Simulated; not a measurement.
# CoRu3: further runs on a relaxed guess, part 2 of 3

Aim: for this structure of CoRu3, see whether it has a gap, which orbitals make up the states near it and how charge is shared, tighten the relaxation and test it by its phonons.

DFT PBE, scalar-relativistic, plane waves, PAW. The steps go on from the part before.

## (3) Changing settings: hubbard.sites [{species: Ru, l: d, u_eff: 1.0}], hubbard.double_counting fll

input.yaml reads:

```yaml
crystal:
  lattice:
    - [2.6932999455, 0.0, 0.0]
    - [-1.3466499728, 2.3324661728, 0.0]
    - [0.0, 0.0, 8.3680850171]
  atoms:
    - { symbol: Co, position: [0.3333333333, 0.6666666667, 0.0], spin: 1.49 }
    - { symbol: Ru, position: [0.3333333333, 0.6666666667, 0.5] }
    - { symbol: Ru, position: [0.6666666667, 0.3333333333, 0.2449563847] }
    - { symbol: Ru, position: [0.6666666667, 0.3333333333, 0.7550436153] }
basis:
  ecutwfc: 420
kpoints:
  mp_grid: { grid: [18, 18, 6] }
hamiltonian:
  xc: pbe
  hubbard: { sites: [{ species: Ru, l: d, u_eff: 1.0 }], double_counting: fll }
scf:
  occupations: { method: gaussian, width: 0.1 }
output:
  forces: true
  eigenvalues: true
  stress: true
magnetization:
  spin_polarized: true
```

Run with:

```bash
dft run input.yaml --threads 4 --pin off --max-ram 8192MiB --backend cpu --events-out ev --progress --plain --runs-dir out
```

Log:

```text
Warning: RAYON_NUM_THREADS=4 ignored (pool sized by the plan → 4); use --threads N
Co: projections on atomic orbitals take those of the free atom [Ne] 3s2 3p6 3d7 4s2, of charge +0.00 (hamiltonian.pseudopotentials.projection_atoms); the dataset's partial waves leave at most 1.4e-6 of an orbital's norm unspanned inside its sphere
Ru: projections on atomic orbitals take those of the free atom [Ar 3d10] 4s2 4p6 4d7 5s1, of charge +0.00 (hamiltonian.pseudopotentials.projection_atoms); the dataset's partial waves leave at most 8.1e-6 of an orbital's norm unspanned inside its sphere
Engine: dft, x86_64-unknown-linux-gnu
Pseudopotentials: kind: paw
Pseudopotential: Co, paw, valence charge 17, recommended cutoff 420 eV (normal), Co.paw
Pseudopotential: Ru, paw, valence charge 16, recommended cutoff 420 eV (normal), Ru.paw
Functional definition: PBE
  parameter kappa = 0.804
  parameter beta = 0.06672455060314922
  exchange = pbe_x(kappa = kappa, mu = beta*pi^2/3)
  correlation = pbe_c(beta = beta)
Crystal: 4 atoms, lattice volume = 52.569 Å³
Basis set: ecut = 420 eV, 1053 PW (Γ), exchange–correlation on 40×40×120 points (8 copies of the dense FFT grid, shifted against one another)
Bands: 40, of which v1, the nominal top of the filled ones, is band 33 counted from 1 (32 counted from 0)
Symmetry: 12 space group operations
Space group: P-6m2 (ITA 187), of the structure as read, at distance tolerance 3.7e-5 Å
Magnetic group: BNS 187.209 (UNI 1439), of the structure as read, at distance tolerance 3.7e-5 Å
k-points: 148 of 1944 (time reversal used)
Non-local potential: Co, projectors of the file, l = 0: 3, l = 1: 2, l = 2: 3, l = 3: 1
Non-local potential: Ru, projectors of the file, l = 0: 3, l = 1: 2, l = 2: 2, l = 3: 1
PAW form: soft (Blöchl's): semilocal exchange-correlation on the pseudo side does not see the compensation charge
PAW one-centre angular grid: Co, 590 points (default); XC on 64 Gauss nodes
PAW one-centre angular grid: Ru, 590 points (default); XC on 64 Gauss nodes
Initial density: superposition of atomic densities (chi_scale 0.1, normalization cell)
Starting moments: Σ|m| = 1.49 μB on 1 of 4 sites
Initial wavefunctions: pseudopotential atomic-orbital guess
Functional: x = pbe(κ = 0.804, μ = 0.2195149727645171), c = pbe(β = 0.06672455060314922)
SCF iter   1: F=—  HF=-22763.543585 eV  |F-HF|=—  |Δ(HF+E_count)|=         —  Δρ=2.00e-1 (↑9.11e-2 ↓2.00e-1)  dr2=7.27e1  dr2_m=2.20e0  M=0.363 μB ∫|m|=0.430 μB  β_m=0.30  ethr=3.10e-3  ⟨swp⟩=4.9  Hψ=37239  notcnv=0
preconditioner: auto → Kerker (q_TF=auto, 2.827 Å⁻¹)  [metal: Δε(μ)=0.008 eV  Ē_g=5.957 eV  σ=0.100 eV  W_gap=0.04  n_scr=24 (ndim 8)  ℏωp=29.4 eV  f_vac=0.000  D(μ)=4.02/eV (n_scr^D=50)]
spin=Collinear: Kerker preconditioning applied to the charge; magnetization (m = ρ↑ − ρ↓) channel mixes plain (no charge-response kernel on spin).
SCF iter   2: F=—  HF=-22762.265499 eV  |F-HF|=—  |Δ(HF+E_count)|=    1.28e0  Δρ=2.10e-1 (↑2.10e-1 ↓1.81e-1)  dr2=7.74e1  dr2_m=1.26e-1  M=0.663 μB ∫|m|=1.026 μB  β_m=0.30  ethr=3.10e-3  ⟨swp⟩=3.0  Hψ=27247  notcnv=0  defer=424
SCF iter   3: F=—  HF=-22759.930430 eV  |F-HF|=—  |Δ(HF+E_count)|=    2.34e0  Δρ=8.45e-2 (↑4.94e-2 ↓8.45e-2)  dr2=1.89e1  dr2_m=2.23e-1  M=0.684 μB ∫|m|=0.786 μB  β_m=0.30  ethr=3.10e-3  ⟨swp⟩=2.4  Hψ=25863  notcnv=0  defer=343
SCF iter   4: F=—  HF=-22759.073841 eV  |F-HF|=—  |Δ(HF+E_count)|=   8.57e-1  Δρ=7.54e-2 (↑4.65e-2 ↓7.54e-2)  dr2=9.83e0  dr2_m=1.10e-1  M=0.912 μB ∫|m|=1.199 μB  β_m=1.00  ethr=3.10e-3  ⟨swp⟩=2.1  Hψ=20850  notcnv=0  defer=415
SCF iter   5: F=—  HF=-22758.906047 eV  |F-HF|=—  |Δ(HF+E_count)|=   1.68e-1  Δρ=2.49e-2 (↑1.92e-2 ↓2.49e-2)  dr2=1.59e0  dr2_m=9.29e-3  M=0.948 μB ∫|m|=1.187 μB  β_m=0.30  ethr=3.10e-3  ⟨swp⟩=2.1  Hψ=15580  notcnv=0  defer=407
SCF iter   6: F=—  HF=-22758.883700 eV  |F-HF|=—  |Δ(HF+E_count)|=   2.23e-2  Δρ=1.33e-2 (↑2.99e-3 ↓1.33e-2)  dr2=1.49e-1  dr2_m=2.21e-2  M=1.010 μB ∫|m|=1.293 μB  β_m=1.00  ethr=2.45e-3  ⟨swp⟩=2.0  Hψ=15043  notcnv=0  defer=385
SCF iter   7: F=—  HF=-22758.882977 eV  |F-HF|=—  |Δ(HF+E_count)|=   7.23e-4  Δρ=7.08e-3 (↑1.59e-3 ↓7.08e-3)  dr2=4.00e-2  dr2_m=6.12e-3  M=1.060 μB ∫|m|=1.370 μB  β_m=1.00  ethr=2.30e-4  ⟨swp⟩=1.0  Hψ=11931  notcnv=0  defer=391
SCF iter   8: F=—  HF=-22758.889025 eV  |F-HF|=—  |Δ(HF+E_count)|=   6.05e-3  Δρ=4.18e-3 (↑4.18e-3 ↓1.87e-3)  dr2=2.27e-2  dr2_m=1.06e-3  M=1.088 μB ∫|m|=1.412 μB  β_m=1.00  ethr=6.15e-5  ⟨swp⟩=1.4  Hψ=11776  notcnv=0  defer=391
SCF iter   9: F=—  HF=-22758.896883 eV  |F-HF|=—  |Δ(HF+E_count)|=   7.86e-3  Δρ=3.65e-3 (↑3.65e-3 ↓1.50e-3)  dr2=3.69e-3  dr2_m=3.09e-3  M=1.119 μB ∫|m|=1.459 μB  β_m=1.00  ethr=3.49e-5  ⟨swp⟩=1.0  Hψ=11538  notcnv=0  defer=391
SCF iter  10: F=—  HF=-22758.900865 eV  |F-HF|=—  |Δ(HF+E_count)|=   3.98e-3  Δρ=2.33e-3 (↑2.29e-3 ↓2.33e-3)  dr2=2.21e-5  dr2_m=2.56e-3  M=1.146 μB ∫|m|=1.501 μB  β_m=1.00  ethr=5.67e-6  ⟨swp⟩=1.5  Hψ=11769  notcnv=0  defer=391
SCF iter  11: F=—  HF=-22758.904060 eV  |F-HF|=—  |Δ(HF+E_count)|=   3.20e-3  Δρ=2.63e-3 (↑1.44e-3 ↓2.63e-3)  dr2=1.27e-3  dr2_m=1.97e-3  M=1.170 μB ∫|m|=1.539 μB  β_m=0.30  ethr=3.41e-8  ⟨swp⟩=2.9  Hψ=22470  notcnv=0  defer=391
Mixer restart at iter 11: flushing history
spin-set hold released at iteration 11 (site moments contracting): the magnetisation degrees of freedom join the quasi-Newton model from the next iteration; the mixer history was flushed
SCF iter  12: F=—  HF=-22758.908168 eV  |F-HF|=—  |Δ(HF+E_count)|=   4.11e-3  Δρ=2.99e-3 (↑2.99e-3 ↓2.08e-3)  dr2=3.40e-4  dr2_m=3.08e-3  M=1.186 μB ∫|m|=1.561 μB  β_m=0.65  ethr=3.41e-8  ⟨swp⟩=2.7  Hψ=22734  notcnv=0  defer=391
SCF iter  13: F=—  HF=-22758.916247 eV  |F-HF|=—  |Δ(HF+E_count)|=   8.08e-3  Δρ=1.12e-2 (↑1.17e-3 ↓1.12e-2)  dr2=9.74e-2  dr2_m=1.37e-2  M=1.241 μB ∫|m|=1.641 μB  β_m=0.48  ethr=3.41e-8  ⟨swp⟩=3.3  Hψ=29030  notcnv=0  defer=382  recentre
SCF iter  14: F=—  HF=-22758.914087 eV  |F-HF|=—  |Δ(HF+E_count)|=   2.16e-3  Δρ=5.13e-3 (↑1.55e-3 ↓5.13e-3)  dr2=1.07e-2  dr2_m=5.26e-3  M=1.240 μB ∫|m|=1.644 μB  β_m=0.55  ethr=3.41e-8  ⟨swp⟩=3.0  Hψ=24996  notcnv=0  defer=381
SCF iter  15: F=—  HF=-22758.915936 eV  |F-HF|=—  |Δ(HF+E_count)|=   1.85e-3  Δρ=8.58e-4 (↑8.58e-4 ↓5.47e-4)  dr2=9.07e-4  dr2_m=2.57e-5  M=1.281 μB ∫|m|=1.717 μB  β_m=0.93  ethr=3.41e-8  ⟨swp⟩=3.1  Hψ=26049  notcnv=0  defer=367
SCF iter  16: F=—  HF=-22758.916446 eV  |F-HF|=—  |Δ(HF+E_count)|=   5.10e-4  Δρ=3.15e-4 (↑3.13e-4 ↓3.15e-4)  dr2=2.49e-4  dr2_m=3.89e-6  M=1.308 μB ∫|m|=1.767 μB  β_m=0.80  ethr=3.41e-8  ⟨swp⟩=2.8  Hψ=24019  notcnv=0  defer=360
SCF iter  17: F=—  HF=-22758.916442 eV  |F-HF|=—  |Δ(HF+E_count)|=   3.78e-6  Δρ=1.61e-4 (↑1.61e-4 ↓1.58e-4)  dr2=1.09e-4  dr2_m=2.65e-6  M=1.307 μB ∫|m|=1.767 μB  β_m=0.75  ethr=3.41e-8  ⟨swp⟩=2.1  Hψ=16719  notcnv=0  defer=360
SCF iter  18: F=—  HF=-22758.916442 eV  |F-HF|=—  |Δ(HF+E_count)|=   3.50e-7  Δρ=1.98e-4 (↑3.26e-5 ↓1.98e-4)  dr2=3.23e-5  dr2_m=4.43e-6  M=1.305 μB ∫|m|=1.766 μB  β_m=0.81  ethr=3.41e-8  ⟨swp⟩=1.7  Hψ=12875  notcnv=0  defer=360
SCF iter  19: F=—  HF=-22758.916443 eV  |F-HF|=—  |Δ(HF+E_count)|=   3.35e-7  Δρ=2.67e-5 (↑1.66e-5 ↓2.67e-5)  dr2=5.10e-7  dr2_m=1.66e-7  M=1.305 μB ∫|m|=1.768 μB  β_m=0.91  ethr=3.41e-8  ⟨swp⟩=1.5  Hψ=12078  notcnv=0  defer=360
SCF iter  20: F=—  HF=-22758.916443 eV  |F-HF|=—  |Δ(HF+E_count)|=   1.31e-7  Δρ=1.87e-5 (↑1.70e-5 ↓1.87e-5)  dr2=1.03e-6  dr2_m=1.34e-8  M=1.305 μB ∫|m|=1.769 μB  β_m=0.91  ethr=7.85e-10  ⟨swp⟩=2.1  Hψ=15979  notcnv=0  defer=360
SCF iter  21: F=—  HF=-22758.916443 eV  |F-HF|=—  |Δ(HF+E_count)|=   1.35e-8  Δρ=9.72e-6 (↑9.72e-6 ↓3.86e-6)  dr2=1.31e-7  dr2_m=6.11e-9  M=1.305 μB ∫|m|=1.769 μB  β_m=0.77  ethr=7.85e-10  ⟨swp⟩=1.0  Hψ=11469  notcnv=0  defer=360
iter 22 met the thresholds in force, and the SCF goes on: an eigenvalue changes by 1.76 meV, over its tolerance of 0.50 meV (output.eigenvalues, Limitations)
SCF iter  22: F=-22758.916443 eV  HF=-22758.916443 eV  |F-HF|=5.36e-8  |Δ(HF+E_count)|=   2.32e-9  Δρ=6.41e-6 (↑2.77e-6 ↓6.41e-6)  dr2=5.75e-8  dr2_m=1.68e-9  M=1.305 μB ∫|m|=1.769 μB  β_m=0.72  ethr=1.54e-10  ⟨swp⟩=7.3  Hψ=37733  notcnv=0
iter 23 met the thresholds in force, and the SCF goes on: an eigenvalue changes by 0.55 meV, over its tolerance of 0.50 meV (output.eigenvalues, Limitations)
SCF iter  23: F=-22758.916443 eV  HF=-22758.916443 eV  |F-HF|=5.08e-9  |Δ(HF+E_count)|=   1.27e-9  Δρ=2.12e-6 (↑8.63e-7 ↓2.12e-6)  dr2=5.50e-9  dr2_m=2.08e-10  M=1.305 μB ∫|m|=1.769 μB  β_m=1.00  ethr=8.85e-11  ⟨swp⟩=1.7  Hψ=25714  notcnv=0
Mixer restart at iter 23: flushing history
SCF iter  24: F=-22758.916437 eV  HF=-22758.916443 eV  |F-HF|=5.63e-6  |Δ(HF+E_count)|=   1.60e-7  Δρ=5.57e-5 (↑2.43e-5 ↓5.57e-5)  dr2=5.90e-6  dr2_m=1.27e-7  M=1.305 μB ∫|m|=1.769 μB  β_m=1.00  ethr=8.46e-12  ⟨swp⟩=3.0  Hψ=22949  notcnv=0  κ⁻¹=1.0e0(r=1)
SCF iter  25: F=-22758.916443 eV  HF=-22758.916443 eV  |F-HF|=4.95e-8  |Δ(HF+E_count)|=   1.57e-7  Δρ=3.11e-6 (↑2.71e-6 ↓3.11e-6)  dr2=5.18e-8  dr2_m=1.34e-10  M=1.305 μB ∫|m|=1.769 μB  ethr=8.46e-12  ⟨swp⟩=1.8  Hψ=37398  notcnv=0
SCF 1 converged in 25 iterations: F = -22758.916443 eV  dr2 = 5.18e-8
SCF converged after 25 iterations
an eigenvalue changed by more than its tolerance at an iteration that met the thresholds in force, so the SCF went on 2 times, its first undamped step at iteration 23: the last check found none over its tolerance
Magnetization: 1.3053 μB (33.1526 up, 31.8474 down)
Absolute magnetization: 1.7700 μB (∫|ρ↑−ρ↓|, with the PAW one-centre terms)
Spin contamination: 0.1773 ħ² per cell (⟨S²⟩ above its minimum at these occupations)
Per-site moments (μB) at R_I (Å): [(1.387502590356578, 1.061312070175261), (-0.12673655596392813, 1.089256085843857), (0.056685494328676554, 1.061312070175261), (0.0566854943286767, 1.0613120701752612)]
Free energy (F): -22758.916443 eV
Harris-Foulkes:  -22758.916443 eV  (|F-HF|=4.95e-8)
Internal energy: -22758.897661 eV  (E = F + TS)
E sigma→0 (E₀):  -22758.907052 eV
Entropy (-TS):   -0.018782 eV (-4.695 meV/atom)
Fermi energy:    21.881999 eV
--- Per-component energies (eV) ---
  E_band       = -421.070276
  E_kinetic    = 1996.096999
  E_local      = -6833.262164  (includes V_loc(G=0)·N_el)
  E_nonlocal   = 1484.058003
  E_hartree    = 2506.326885
  E_xc         = -730.409124
  E_vxc        = -922.536805  (∫ρ·V_xc dr)
  E_hubbard    = 3.000630  (on-site DFT+U / exact-exchange correction)
  E_vhub       = -4.846313  (the Hubbard potential's part of the band-sum identity)
  E_paw        = -11897.227764  (= ΣΔE_a)
  E_vpaw       = -1153.231226  (= ΣTr[D̂ρ^β])
  E_aug_tail   = -0.000551  (compensation charges beyond the density's cutoff)
  E_ewald      = -9287.480575
  E_smearing   = -0.018782  (= −TS)
  E_closure    = -0.000000  (closes the sum)
  Σ components = -22758.916443   (vs F -22758.916443, Δ=0.00e0)
--- Forces (eV/Å), atoms counted from 1 ---
  atom   1  Co    -0.00000000     0.00000000     0.00000000
  atom   2  Ru     0.00000000     0.00000000     0.00000000
  atom   3  Ru    -0.00000000    -0.00000000    -0.00748917
  atom   4  Ru    -0.00000000    -0.00000000     0.00748917
  max |Σ_I F_I| component: 4.63e-17 eV/Å
--- Stress (GPa, compression-positive) ---
       -0.339975       0.000000       0.000000
        0.000000      -0.339975       0.000000
        0.000000       0.000000      -0.564423
  P = ⅓ Tr σ = -0.4148 GPa (-4.148 kbar)
--- Band table (eV; the first three rows and the last of 296) ---
  k-point 0 ↑: bands = ["-73.9994", "-51.0079", "-50.8835", "-50.8390", "-37.3013", "-37.1806", "-37.1806", "-21.3644", "-20.9062", "-20.5538", "-20.5538", "-20.5132", "-20.4457", "-20.4457", "-20.4096", "-20.4096", "13.8874", "15.6939", "15.8712", "16.2467", "19.0887", "19.0887", "19.1418", "19.1418", "19.1898", "19.2607", "19.3575", "19.3575", "19.5915", "19.9065", "19.9065", "20.1564", "20.1564", "21.5973", "21.5973", "22.3599", "22.3599", "22.9597", "22.9597", "23.2160"]
  k-point 1 ↑: bands = ["-73.9994", "-51.0079", "-50.8834", "-50.8391", "-37.3013", "-37.1806", "-37.1806", "-21.3652", "-20.9044", "-20.5538", "-20.5538", "-20.5143", "-20.4457", "-20.4457", "-20.4096", "-20.4096", "13.9650", "15.4908", "15.8082", "16.3504", "19.0372", "19.0372", "19.0843", "19.2113", "19.2113", "19.3362", "19.3362", "19.5557", "19.6699", "19.8582", "19.8582", "20.2495", "20.2495", "21.5137", "21.5137", "22.3884", "22.3884", "22.9288", "22.9744", "22.9744"]
  k-point 2 ↑: bands = ["-73.9994", "-51.0079", "-50.8832", "-50.8393", "-37.3013", "-37.1806", "-37.1806", "-21.3668", "-20.9006", "-20.5538", "-20.5538", "-20.5165", "-20.4457", "-20.4457", "-20.4096", "-20.4096", "14.1904", "15.0321", "15.8142", "16.4201", "19.0064", "19.0064", "19.1182", "19.1889", "19.1889", "19.4239", "19.4239", "19.4868", "19.7433", "19.7433", "20.3942", "20.4380", "20.4380", "21.3325", "21.3325", "22.2067", "22.4354", "22.4354", "23.0028", "23.0028"]
  k-point 147 ↓: bands = ["-72.3302", "-50.9340", "-50.7067", "-50.7059", "-35.7165", "-35.6160", "-35.6149", "-21.2862", "-21.2297", "-21.1996", "-20.9372", "-20.9332", "-20.8709", "-20.7301", "-20.6954", "-20.6129", "16.6442", "17.3331", "17.4642", "17.6055", "17.8924", "17.9266", "18.4034", "18.5497", "18.9864", "19.1540", "19.8158", "20.0708", "20.6328", "21.2075", "22.0928", "22.1246", "22.6054", "22.9108", "22.9786", "23.0321", "27.5567", "28.4612", "28.8348", "29.6670"]
Occupation matrices written to <dir>
```

Run time: 72 s. Hardware: 4 threads of Intel Xeon at 2.50GHz (Skylake/Cascade Lake), shared host; peak memory 0.91 GiB.

| run | ending | energy change | pressure (GPa) | gap (eV) | abs. moment (μB) | force (eV/Å) | cycles | time |
| --- | --- | --- | --- | --- | --- | --- | --- | --- |
| step 2 | converged | 0 | 0.0 | 0.00 | 1.68 | 0.00 | - | 82 s |
| variant | converged | +752.3 meV/atom (Hubbard term changed: no physical gain or loss) | -0.4 | 0.00 | 1.77 | 0.01 | 25 | 72 s |

Changing the Hubbard U and double counting of the Hubbard term moves the energy by +752.3 meV/atom, and the pressure goes from 0.0 to -0.4 GPa and the absolute moment goes from 1.68 to 1.77 μB. The U term adds an energy of its own, so the shift says nothing about which run is better.

(Continued in part 3 of 3.)
